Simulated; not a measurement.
# GaN: a point defect seen from the nuclei (Te on an N site), part 2 of 3

Aim: the field gradients and hyperfine parameters at and around a point defect: Te on an N site in GaN, cell charge 0. The cell is a supercell built from an entry of the Crystallography Open Database (COD) (the entry's cell lengths or inner coordinates differ somewhat from later room-temperature determinations). Planned: a single point, then a relaxation, then a check of kind.

DFT, PBE, plane-wave PAW, default files, scalar-relativistic, as far as a step names no other.

### Step 3. Ions relaxed

The COD entry's cell or inner coordinates are ideal or old and differ from later refinements, so a difference from it is no clean test against experiment.

The input, input.yaml:

```yaml
crystal:
  lattice:
    - [6.36, 0.0, 0.0]
    - [-4.77, 8.261882352, 0.0]
    - [0.0, 0.0, 10.332]
  atoms:
    - { symbol: Ga, position: [0.1666666666, 0.2222222222, 0.0] }
    - { symbol: Ga, position: [0.1666666666, 0.2222222222, 0.5] }
    - { symbol: Ga, position: [0.1666666666, 0.5555555556, 0.0] }
    - { symbol: Ga, position: [0.1666666666, 0.5555555556, 0.5] }
    - { symbol: Ga, position: [0.1666666666, 0.8888888889, 0.0] }
    - { symbol: Ga, position: [0.1666666666, 0.8888888889, 0.5] }
    - { symbol: Ga, position: [0.6666666666, 0.2222222222, 0.0] }
    - { symbol: Ga, position: [0.6666666666, 0.2222222222, 0.5] }
    - { symbol: Ga, position: [0.6666666666, 0.5555555556, 0.0] }
    - { symbol: Ga, position: [0.6666666666, 0.5555555556, 0.5] }
    - { symbol: Ga, position: [0.6666666666, 0.8888888889, 0.0] }
    - { symbol: Ga, position: [0.6666666666, 0.8888888889, 0.5] }
    - { symbol: Ga, position: [0.3333333334, 0.1111111111, 0.25] }
    - { symbol: Ga, position: [0.3333333334, 0.1111111111, 0.75] }
    - { symbol: Ga, position: [0.3333333334, 0.4444444444, 0.25] }
    - { symbol: Ga, position: [0.3333333334, 0.4444444444, 0.75] }
    - { symbol: Ga, position: [0.3333333334, 0.7777777778, 0.25] }
    - { symbol: Ga, position: [0.3333333334, 0.7777777778, 0.75] }
    - { symbol: Ga, position: [0.8333333334, 0.1111111111, 0.25] }
    - { symbol: Ga, position: [0.8333333334, 0.1111111111, 0.75] }
    - { symbol: Ga, position: [0.8333333334, 0.4444444444, 0.25] }
    - { symbol: Ga, position: [0.8333333334, 0.4444444444, 0.75] }
    - { symbol: Ga, position: [0.8333333334, 0.7777777778, 0.25] }
    - { symbol: Ga, position: [0.8333333334, 0.7777777778, 0.75] }
    - { symbol: Te, position: [0.1666666666, 0.2222222222, 0.1875], spin: 1.0 }
    - { symbol: "N", position: [0.1666666666, 0.2222222222, 0.6875] }
    - { symbol: "N", position: [0.1666666666, 0.5555555556, 0.1875] }
    - { symbol: "N", position: [0.1666666666, 0.5555555556, 0.6875] }
    - { symbol: "N", position: [0.1666666666, 0.8888888889, 0.1875] }
    - { symbol: "N", position: [0.1666666666, 0.8888888889, 0.6875] }
    - { symbol: "N", position: [0.6666666666, 0.2222222222, 0.1875] }
    - { symbol: "N", position: [0.6666666666, 0.2222222222, 0.6875] }
    - { symbol: "N", position: [0.6666666666, 0.5555555556, 0.1875] }
    - { symbol: "N", position: [0.6666666666, 0.5555555556, 0.6875] }
    - { symbol: "N", position: [0.6666666666, 0.8888888889, 0.1875] }
    - { symbol: "N", position: [0.6666666666, 0.8888888889, 0.6875] }
    - { symbol: "N", position: [0.3333333334, 0.1111111111, 0.4375] }
    - { symbol: "N", position: [0.3333333334, 0.1111111111, 0.9375] }
    - { symbol: "N", position: [0.3333333334, 0.4444444444, 0.4375] }
    - { symbol: "N", position: [0.3333333334, 0.4444444444, 0.9375] }
    - { symbol: "N", position: [0.3333333334, 0.7777777778, 0.4375] }
    - { symbol: "N", position: [0.3333333334, 0.7777777778, 0.9375] }
    - { symbol: "N", position: [0.8333333334, 0.1111111111, 0.4375] }
    - { symbol: "N", position: [0.8333333334, 0.1111111111, 0.9375] }
    - { symbol: "N", position: [0.8333333334, 0.4444444444, 0.4375] }
    - { symbol: "N", position: [0.8333333334, 0.4444444444, 0.9375] }
    - { symbol: "N", position: [0.8333333334, 0.7777777778, 0.4375] }
    - { symbol: "N", position: [0.8333333334, 0.7777777778, 0.9375] }
magnetization:
  spin_polarized: true
kpoints:
  mp_grid: { grid: [4, 3, 2] }
scf:
  occupations: { method: fermi_dirac, width: 0.01 }
hamiltonian:
  xc: pbe
  pseudopotentials: { kind: paw }
output:
  forces: true
  stress: true
  populations: true
  efg:
    quadrupole_moments_barn: { Ga: 0.107, "N": 0.02044 }
    contact_densities: true
  write_density: true
  write_potential: true
  elf: true
  volumetric_format: npy
relax:
  f_tol: 0.03
  max_steps: 40
```

Run with:

```console
> dft run input.yaml --threads 4 --pin off --max-ram 10240MiB --backend cpu --events-out ev --progress --plain --runs-dir out
```

Standard output:

```text
[... 1 line left out ...]
Warning: RAYON_NUM_THREADS=4 ignored (pool sized by the plan → 4); use --threads N
Te: output.efg is read without spin–orbit coupling, which moves field gradients at and beside such atoms by some per cent and up to a factor of two; PAW files take it under magnetization.noncollinear and magnetization.spin_orbit
[... 10 set-up lines as earlier in the session ...]
Crystal: 48 atoms, lattice volume = 542.901 Å³
Basis set: ecut = 420 eV, 10583 PW (Γ), exchange–correlation on 90×128×144 points (8 copies of the dense FFT grid, shifted against one another)
Bands: 270, of which v1, the nominal top of the filled ones, is band 222 counted from 1 (221 counted from 0)
[... 2 set-up lines as earlier in the session ...]
Magnetic group: BNS 1.1 (UNI 1), of the structure as read, at distance tolerance 8.2e-5 Å
k-points: 14 of 24 (time reversal used)
[... 8 set-up lines as earlier in the session ...]
Starting moments: Σ|m| = 1 μB on 1 of 48 sites
[... 2 set-up lines as earlier in the session ...]
SCF iter   1: F=—  HF=-106620.541656 eV  |F-HF|=—  |Δ(HF+E_count)|=         —  Δρ=5.43e-2 (↑5.43e-2 ↓5.32e-2)  dr2=5.93e1  dr2_m=6.58e-1  M=0.020 μB ∫|m|=0.066 μB  β_m=0.30  ethr=3.10e-3  ⟨swp⟩=6.0  Hψ=31671  notcnv=0  defer=107
preconditioner: auto → Resta (q_TF=auto, 2.637 Å⁻¹)  ε∞=4.8  [insulator: Δε(μ)=0.043 eV  Ē_g=17.033 eV  σ=0.010 eV  W_gap=0.54  n_scr=170 (ndim 8)  ℏωp=33.2 eV  f_vac=0.000  D(μ)=6.09/eV (n_scr^D=24)  ε∞_Penn≈4.8]
spin=Collinear: Resta preconditioning applied to the charge; magnetization (m = ρ↑ − ρ↓) channel mixes plain (no charge-response kernel on spin).
SCF iter   2: F=—  HF=-106608.608692 eV  |F-HF|=—  |Δ(HF+E_count)|=    1.19e1  Δρ=3.11e-2 (↑3.11e-2 ↓3.03e-2)  dr2=1.70e1  dr2_m=3.23e-1  M=0.099 μB ∫|m|=0.119 μB  β_m=0.30  ethr=3.10e-3  ⟨swp⟩=2.1  Hψ=10621  notcnv=0  defer=1170
preconditioner: auto → Kerker (q_TF=auto, 2.637 Å⁻¹)  [metal: Δε(μ)=0.016 eV  Ē_g=16.979 eV  σ=0.010 eV  W_gap=0.33  n_scr=170 (ndim 8)  ℏωp=33.2 eV  f_vac=0.000  D(μ)=4.99/eV (n_scr^D=18)]
spin=Collinear: Kerker preconditioning applied to the charge; magnetization (m = ρ↑ − ρ↓) channel mixes plain (no charge-response kernel on spin).
SCF iter   3: F=—  HF=-106604.815842 eV  |F-HF|=—  |Δ(HF+E_count)|=    3.79e0  Δρ=1.57e-2 (↑1.57e-2 ↓1.54e-2)  dr2=2.55e0  dr2_m=1.59e-1  M=0.142 μB ∫|m|=0.158 μB  β_m=0.30  ethr=3.10e-3  ⟨swp⟩=2.5  Hψ=11982  notcnv=0  defer=1170
SCF iter   4: F=—  HF=-106604.431661 eV  |F-HF|=—  |Δ(HF+E_count)|=   3.84e-1  Δρ=5.10e-3 (↑4.86e-3 ↓5.10e-3)  dr2=2.14e-1  dr2_m=7.85e-2  M=0.141 μB ∫|m|=0.154 μB  β_m=0.30  ethr=5.75e-4  ⟨swp⟩=2.2  Hψ=8902  notcnv=0  defer=1168
[... 112 lines left out ...]
  atom  31  N  V_zz =    -4.130236   η = 0.5768   by run symmetry: allowed   C_q = -2.0413 MHz
            electrostatic potential = -519.392754 V   contact ρ = 1415.014161 e/Å³   contact ρ_s (e/Å³): all electrons +0.000001, valence +0.000001
  atom  32  N  V_zz =    -0.731219   η = 0.7313   by run symmetry: allowed   C_q = -0.3614 MHz
            electrostatic potential = -519.095391 V   contact ρ = 1413.760209 e/Å³   contact ρ_s (e/Å³): all electrons -0.000000, valence -0.000000
  atom  33  N  V_zz =    -1.709822   η = 0.8983   by run symmetry: allowed   C_q = -0.8451 MHz
            electrostatic potential = -519.087060 V   contact ρ = 1414.226013 e/Å³   contact ρ_s (e/Å³): all electrons -0.000000, valence -0.000000
  atom  34  N  V_zz =    +0.162493   η = 0.3434   by run symmetry: allowed   C_q = +0.0803 MHz
            electrostatic potential = -519.021337 V   contact ρ = 1413.826754 e/Å³   contact ρ_s (e/Å³): all electrons -0.000000, valence -0.000000
  atom  35  N  V_zz =    -1.712004   η = 0.6564   by run symmetry: allowed   C_q = -0.8461 MHz
            electrostatic potential = -519.186246 V   contact ρ = 1414.739529 e/Å³   contact ρ_s (e/Å³): all electrons +0.000000, valence +0.000000
  atom  36  N  V_zz =    -0.405945   η = 0.2997   by run symmetry: allowed   C_q = -0.2006 MHz
            electrostatic potential = -519.018477 V   contact ρ = 1413.886789 e/Å³   contact ρ_s (e/Å³): all electrons -0.000000, valence -0.000000
  atom  37  N  V_zz =    -1.668967   η = 0.9263   by run symmetry: allowed   C_q = -0.8249 MHz
            electrostatic potential = -519.080501 V   contact ρ = 1414.791717 e/Å³   contact ρ_s (e/Å³): all electrons +0.000000, valence +0.000000
  atom  38  N  V_zz =    -1.735660   η = 0.9407   by run symmetry: allowed   C_q = -0.8578 MHz
            electrostatic potential = -519.123258 V   contact ρ = 1413.998231 e/Å³   contact ρ_s (e/Å³): all electrons -0.000000, valence -0.000000
  atom  39  N  V_zz =    -1.604640   η = 0.9830   by run symmetry: allowed   C_q = -0.7931 MHz
            electrostatic potential = -518.924057 V   contact ρ = 1414.279736 e/Å³   contact ρ_s (e/Å³): all electrons -0.000000, valence -0.000000
  atom  40  N  V_zz =    -1.660866   η = 0.9859   by run symmetry: allowed   C_q = -0.8209 MHz
            electrostatic potential = -519.031331 V   contact ρ = 1414.062889 e/Å³   contact ρ_s (e/Å³): all electrons -0.000000, valence -0.000000
  atom  41  N  V_zz =    -0.276838   η = 0.2495   by run symmetry: allowed   C_q = -0.1368 MHz
            electrostatic potential = -519.014718 V   contact ρ = 1414.398652 e/Å³   contact ρ_s (e/Å³): all electrons -0.000000, valence -0.000000
  atom  42  N  V_zz =    -0.081093   η = 0.9945   by run symmetry: allowed   C_q = -0.0401 MHz
            electrostatic potential = -519.129871 V   contact ρ = 1413.903964 e/Å³   contact ρ_s (e/Å³): all electrons -0.000000, valence -0.000000
  atom  43  N  V_zz =    -1.805493   η = 0.8715   by run symmetry: allowed   C_q = -0.8923 MHz
            electrostatic potential = -519.081978 V   contact ρ = 1414.856965 e/Å³   contact ρ_s (e/Å³): all electrons -0.000000, valence -0.000000
  atom  44  N  V_zz =    -1.754490   η = 0.9472   by run symmetry: allowed   C_q = -0.8671 MHz
            electrostatic potential = -519.106011 V   contact ρ = 1414.058331 e/Å³   contact ρ_s (e/Å³): all electrons -0.000000, valence -0.000000
  atom  45  N  V_zz =    -0.289728   η = 0.9336   by run symmetry: allowed   C_q = -0.1432 MHz
            electrostatic potential = -518.916840 V   contact ρ = 1413.939368 e/Å³   contact ρ_s (e/Å³): all electrons -0.000000, valence -0.000000
  atom  46  N  V_zz =    -0.187760   η = 0.7662   by run symmetry: allowed   C_q = -0.0928 MHz
            electrostatic potential = -519.032965 V   contact ρ = 1414.040153 e/Å³   contact ρ_s (e/Å³): all electrons +0.000000, valence +0.000000
  atom  47  N  V_zz =    -0.436824   η = 0.4663   by run symmetry: allowed   C_q = -0.2159 MHz
            electrostatic potential = -518.931588 V   contact ρ = 1414.015966 e/Å³   contact ρ_s (e/Å³): all electrons +0.000000, valence +0.000000
  atom  48  N  V_zz =    -0.094413   η = 0.4562   by run symmetry: allowed   C_q = -0.0467 MHz
            electrostatic potential = -519.106358 V   contact ρ = 1414.026772 e/Å³   contact ρ_s (e/Å³): all electrons -0.000000, valence +0.000000
--- Band table (eV; the first three rows and the last of 28) ---
[... 4 lines left out ...]
--- Relaxed structure (7 steps of the walk, 7 accepted, 0 SCFs on fresh bases) ---
  F+E_penalty+E_count = -106617.99541373 eV   max|allowed force component| = 1.736e-2 eV/Å
  atoms:
[... 48 lines left out ...]
--- Löwdin populations: 48 sites ---
  site symbol       q [e]    m [muB]
[... 48 lines left out ...]
  spilling = 0.002163 (of n_electrons = 443.000000)
```

Run time: 24 min. Hardware: 4 threads of Arm Neoverse V2, shared host; peak memory 5.6 GiB.

Step by step:

```tsv
step	energy change (eV)	largest force component (eV/Å)
1	0.0000	19.084
2	-9.6076	7.383
3	-12.7123	2.325
4	-13.3596	0.586
5	-13.4328	0.492
6	-13.4675	0.106
7	-13.4724	0.017
```

Largest displacement: 0.553 Å (atom 1, Ga); mean 0.094 Å.

State: no gap over 0.1 eV on the mesh, largest force 0.022 eV/Å, pressure 16.8 GPa.

What changed since step 2 (V_zz in 10²¹ V/m²; 10 of 48 rows, with the four largest changes of size):

```tsv
site	atoms	V_zz, PBE	V_zz, PBE relaxed	η, PBE	η, PBE relaxed
Te	25	0.42	-7.03	0.72	0.35
Ga1	1	-6.15	10.73	0.03	0.02
Ga15	15	-5.97	8.45	0.11	0.13
Ga19	19	-5.45	2.62	0.18	0.86
Ga13	13	-5.43	2.95	0.20	0.62
N39	39	0.54	-1.60	0.43	0.98
N40	40	0.43	-1.66	0.27	0.99
N43	43	0.53	-1.81	0.48	0.87
N44	44	0.43	-1.75	0.35	0.95
N31	31	0.34	-4.13	0.81	0.58
```

The printed gradients, by site: 11 of 48, those nearest the defect, the farthest of each element and the two largest gradients.

```tsv
site	atoms	distance from the defect (Å)	V_zz (10²¹ V/m²)	η	C_Q (MHz)
Te	25	0.00	-7.03	0.35	–
Ga13	13	2.41	2.95	0.62	7.64 (⁷¹Ga)
Ga15	15	2.41	8.45	0.13	21.9 (⁷¹Ga)
Ga19	19	2.41	2.62	0.86	6.78 (⁷¹Ga)
Ga1	1	2.44	10.73	0.02	27.8 (⁷¹Ga)
N31	31	3.16	-4.13	0.58	-2.04 (¹⁴N)
N29	29	3.21	-1.86	0.64	-0.918 (¹⁴N)
N27	27	3.24	-2.04	0.80	-1.01 (¹⁴N)
N44	44	3.24	-1.75	0.95	-0.867 (¹⁴N)
N34	34	6.06	0.16	0.34	0.080 (¹⁴N)
Ga18	18	6.57	-0.98	0.24	-2.54 (⁷¹Ga)
```

Direction of the V_zz axis (Cartesian unit vector):

```tsv
site	atom	x	y	z
Ga1	1	0.00	-0.02	1.00
Ga2	2	0.03	-0.08	1.00
Ga3	3	0.62	-0.19	0.76
Ga4	4	-0.59	0.71	0.39
Ga5	5	-0.06	0.58	0.81
Ga6	6	0.09	0.42	0.90
Ga7	7	0.03	0.64	0.76
Ga8	8	0.05	-0.59	0.81
Ga9	9	-0.64	-0.42	0.64
Ga10	10	0.53	0.77	0.36
```

The sizes of the gradients above 0.15 moved by over a factor of two in the median, over a factor of two at the site with the largest relative rise or fall (small gradients counted from 0.15; Te, 0.42 to -7.03), with a change of sign at Te, Ga1, Ga15 and others.

### Step 4. Trying other settings (scf.eigensolver.kind = davidson)

input.yaml: that of step 3 with these lines changed.

```diff
@@ -60,2 +60,3 @@
   occupations: { method: fermi_dirac, width: 0.01 }
+  eigensolver: { kind: davidson }
 hamiltonian:
@@ -70,8 +71 @@
     contact_densities: true
-  write_density: true
-  write_potential: true
-  elf: true
-  volumetric_format: npy
-relax:
-  f_tol: 0.03
-  max_steps: 40
```

Run with:

```console
> dft run input.yaml --threads 4 --pin off --max-ram 10240MiB --backend cpu --events-out ev --progress --plain --runs-dir out
```

Standard output:

```text
Warning: RAYON_NUM_THREADS=4 ignored (pool sized by the plan → 4); use --threads N
Te: output.efg is read without spin–orbit coupling, which moves field gradients at and beside such atoms by some per cent and up to a factor of two; PAW files take it under magnetization.noncollinear and magnetization.spin_orbit
[... 10 set-up lines as earlier in the session ...]
Crystal: 48 atoms, lattice volume = 542.901 Å³
Basis set: ecut = 420 eV, 10583 PW (Γ), exchange–correlation on 90×128×144 points (8 copies of the dense FFT grid, shifted against one another)
Bands: 270, of which v1, the nominal top of the filled ones, is band 222 counted from 1 (221 counted from 0)
[... 2 set-up lines as earlier in the session ...]
Magnetic group: BNS 1.1 (UNI 1), of the structure as read, at distance tolerance 8.2e-5 Å
k-points: 14 of 24 (time reversal used)
[... 8 set-up lines as earlier in the session ...]
Starting moments: Σ|m| = 1 μB on 1 of 48 sites
[... 2 set-up lines as earlier in the session ...]
iter 1 solved again at ethr=1.34e-2 eV; its pass at ethr=1.00e-1 eV (dr2=5.94e1 eV) is discarded
SCF iter   1: F=—  HF=-106620.394906 eV  |F-HF|=—  |Δ(HF+E_count)|=         —  Δρ=5.44e-2 (↑5.44e-2 ↓5.34e-2)  dr2=5.96e1  dr2_m=6.59e-1  M=0.020 μB ∫|m|=0.066 μB  β_m=0.30  ethr=1.34e-2  ⟨swp⟩=3.4  Hψ=37412  notcnv=0
preconditioner: auto → Resta (q_TF=auto, 2.637 Å⁻¹)  ε∞=4.8  [insulator: Δε(μ)=0.044 eV  Ē_g=17.046 eV  σ=0.010 eV  W_gap=0.54  n_scr=170 (ndim 8)  ℏωp=33.2 eV  f_vac=0.000  D(μ)=6.08/eV (n_scr^D=24)  ε∞_Penn≈4.8]
spin=Collinear: Resta preconditioning applied to the charge; magnetization (m = ρ↑ − ρ↓) channel mixes plain (no charge-response kernel on spin).
SCF iter   2: F=—  HF=-106608.429518 eV  |F-HF|=—  |Δ(HF+E_count)|=    1.20e1  Δρ=3.18e-2 (↑3.18e-2 ↓3.10e-2)  dr2=1.79e1  dr2_m=3.24e-1  M=0.099 μB ∫|m|=0.120 μB  β_m=0.30  ethr=1.34e-2  ⟨swp⟩=3.5  Hψ=16154  notcnv=0
[... 1 line left out ...]
spin=Collinear: Kerker preconditioning applied to the charge; magnetization (m = ρ↑ − ρ↓) channel mixes plain (no charge-response kernel on spin).
[... 5 lines left out ...]
spin-set hold released at iteration 6 (site moments contracting): the magnetisation degrees of freedom join the quasi-Newton model from the next iteration; the mixer history was flushed
[... 11 lines left out ...]
SCF iter  17: F=—  HF=-106604.523033 eV  |F-HF|=—  |Δ(HF+E_count)|=   3.66e-7  Δρ=2.67e-6 (↑2.62e-6 ↓2.67e-6)  dr2=4.90e-7  dr2_m=1.26e-9  M=0.200 μB ∫|m|=0.218 μB  β_m=0.75  ethr=2.52e-10  ⟨swp⟩=5.1  Hψ=20806  notcnv=0  defer=27
[... 90 lines left out ...]
  atom  30  N  V_zz =    +0.212330   η = 0.5102   by run symmetry: allowed   C_q = +0.1049 MHz
            electrostatic potential = -519.283033 V   contact ρ = 1414.283836 e/Å³   contact ρ_s (e/Å³): all electrons +0.004187, valence +0.004217
  atom  31  N  V_zz =    +0.337747   η = 0.8082   by run symmetry: allowed   C_q = +0.1669 MHz
            electrostatic potential = -518.976082 V   contact ρ = 1415.131428 e/Å³   contact ρ_s (e/Å³): all electrons +0.877457, valence +0.867439
  atom  32  N  V_zz =    +0.274156   η = 0.2732   by run symmetry: allowed   C_q = +0.1355 MHz
            electrostatic potential = -519.240580 V   contact ρ = 1414.279338 e/Å³   contact ρ_s (e/Å³): all electrons +0.016231, valence +0.016459
  atom  33  N  V_zz =    +0.387049   η = 0.2594   by run symmetry: allowed   C_q = +0.1913 MHz
            electrostatic potential = -518.977642 V   contact ρ = 1414.439010 e/Å³   contact ρ_s (e/Å³): all electrons +0.062801, valence +0.062329
  atom  34  N  V_zz =    +0.210422   η = 0.2319   by run symmetry: allowed   C_q = +0.1040 MHz
            electrostatic potential = -519.278386 V   contact ρ = 1414.276786 e/Å³   contact ρ_s (e/Å³): all electrons +0.005448, valence +0.005733
  atom  35  N  V_zz =    +0.460627   η = 0.0849   by run symmetry: allowed   C_q = +0.2277 MHz
            electrostatic potential = -519.018313 V   contact ρ = 1414.491663 e/Å³   contact ρ_s (e/Å³): all electrons +0.110751, valence +0.109048
  atom  36  N  V_zz =    +0.215555   η = 0.5349   by run symmetry: allowed   C_q = +0.1065 MHz
            electrostatic potential = -519.277413 V   contact ρ = 1414.267309 e/Å³   contact ρ_s (e/Å³): all electrons +0.006611, valence +0.006619
  atom  37  N  V_zz =    +0.535545   η = 0.5020   by run symmetry: allowed   C_q = +0.2647 MHz
            electrostatic potential = -519.036352 V   contact ρ = 1414.379045 e/Å³   contact ρ_s (e/Å³): all electrons -0.000348, valence -0.001059
  atom  38  N  V_zz =    +0.432248   η = 0.2858   by run symmetry: allowed   C_q = +0.2136 MHz
            electrostatic potential = -519.019467 V   contact ρ = 1414.342365 e/Å³   contact ρ_s (e/Å³): all electrons +0.001586, valence +0.001881
  atom  39  N  V_zz =    +0.542031   η = 0.4255   by run symmetry: allowed   C_q = +0.2679 MHz
            electrostatic potential = -519.050800 V   contact ρ = 1414.391531 e/Å³   contact ρ_s (e/Å³): all electrons +0.004645, valence +0.004706
  atom  40  N  V_zz =    +0.427958   η = 0.2702   by run symmetry: allowed   C_q = +0.2115 MHz
            electrostatic potential = -519.039261 V   contact ρ = 1414.350055 e/Å³   contact ρ_s (e/Å³): all electrons -0.002116, valence -0.002408
  atom  41  N  V_zz =    +0.168968   η = 0.8999   by run symmetry: allowed   C_q = +0.0835 MHz
            electrostatic potential = -519.224756 V   contact ρ = 1414.357623 e/Å³   contact ρ_s (e/Å³): all electrons +0.003643, valence +0.003778
  atom  42  N  V_zz =    +0.102353   η = 0.4236   by run symmetry: allowed   C_q = +0.0506 MHz
            electrostatic potential = -519.199061 V   contact ρ = 1414.362423 e/Å³   contact ρ_s (e/Å³): all electrons +0.021399, valence +0.021336
  atom  43  N  V_zz =    +0.534088   η = 0.4788   by run symmetry: allowed   C_q = +0.2640 MHz
            electrostatic potential = -519.037888 V   contact ρ = 1414.377816 e/Å³   contact ρ_s (e/Å³): all electrons +0.001786, valence +0.001043
  atom  44  N  V_zz =    +0.429251   η = 0.3468   by run symmetry: allowed   C_q = +0.2122 MHz
            electrostatic potential = -519.024326 V   contact ρ = 1414.348764 e/Å³   contact ρ_s (e/Å³): all electrons +0.003109, valence +0.003585
  atom  45  N  V_zz =    +0.167664   η = 0.0531   by run symmetry: allowed   C_q = +0.0829 MHz
            electrostatic potential = -519.196619 V   contact ρ = 1414.362138 e/Å³   contact ρ_s (e/Å³): all electrons +0.003996, valence +0.004032
  atom  46  N  V_zz =    +0.050262   η = 0.9910   by run symmetry: allowed   C_q = +0.0248 MHz
            electrostatic potential = -519.186075 V   contact ρ = 1414.415886 e/Å³   contact ρ_s (e/Å³): all electrons +0.022211, valence +0.022327
  atom  47  N  V_zz =    +0.156148   η = 0.8710   by run symmetry: allowed   C_q = +0.0772 MHz
            electrostatic potential = -519.228995 V   contact ρ = 1414.353139 e/Å³   contact ρ_s (e/Å³): all electrons +0.001229, valence +0.000975
  atom  48  N  V_zz =    +0.089694   η = 0.7273   by run symmetry: allowed   C_q = +0.0443 MHz
            electrostatic potential = -519.210813 V   contact ρ = 1414.376431 e/Å³   contact ρ_s (e/Å³): all electrons +0.008172, valence +0.008151
--- Band table (eV; the first three rows and the last of 28) ---
[... 4 lines left out ...]
--- Löwdin populations: 48 sites ---
  site symbol       q [e]    m [muB]
[... 48 lines left out ...]
  spilling = 0.002297 (of n_electrons = 443.000000)
```

Wall time 9.9 min (4 threads of Arm Neoverse V2, shared host); peak memory 4.5 GiB.

The run ends with no gap over 0.1 eV on the mesh, largest force 19.084 eV/Å, pressure 24.1 GPa, net moment 0.20 μB.

Against step 2 (V_zz in 10²¹ V/m²; 12 of 48 rows, with the four largest changes of size):

```tsv
site	atoms	V_zz, PBE	V_zz, kind davidson	η, PBE	η, kind davidson	m, PBE (μB)	m, kind davidson (μB)
Te	25	0.42	0.42	0.72	0.72	0.00	0.00
Ga1	1	-6.15	-6.15	0.03	0.03	0.00	0.00
Ga15	15	-5.97	-5.97	0.11	0.11	0.00	0.00
Ga19	19	-5.45	-5.45	0.18	0.18	0.01	0.01
Ga13	13	-5.43	-5.43	0.20	0.20	0.01	0.01
N39	39	0.54	0.54	0.43	0.43	0.00	0.00
N40	40	0.43	0.43	0.27	0.27	0.00	0.00
N43	43	0.53	0.53	0.48	0.48	0.00	0.00
N44	44	0.43	0.43	0.35	0.35	0.00	0.00
Ga2	2	-0.78	-0.78	0.01	0.01	0.00	0.00
Ga5	5	0.51	0.51	0.31	0.31	0.00	0.00
Ga11	11	0.53	0.53	0.34	0.34	0.00	0.00
```

The sizes of the gradients above 0.15 moved by less than 0.1 % at any site. The free energy stayed within 0.1 meV/atom.

(Continued in part 3 of 3.)
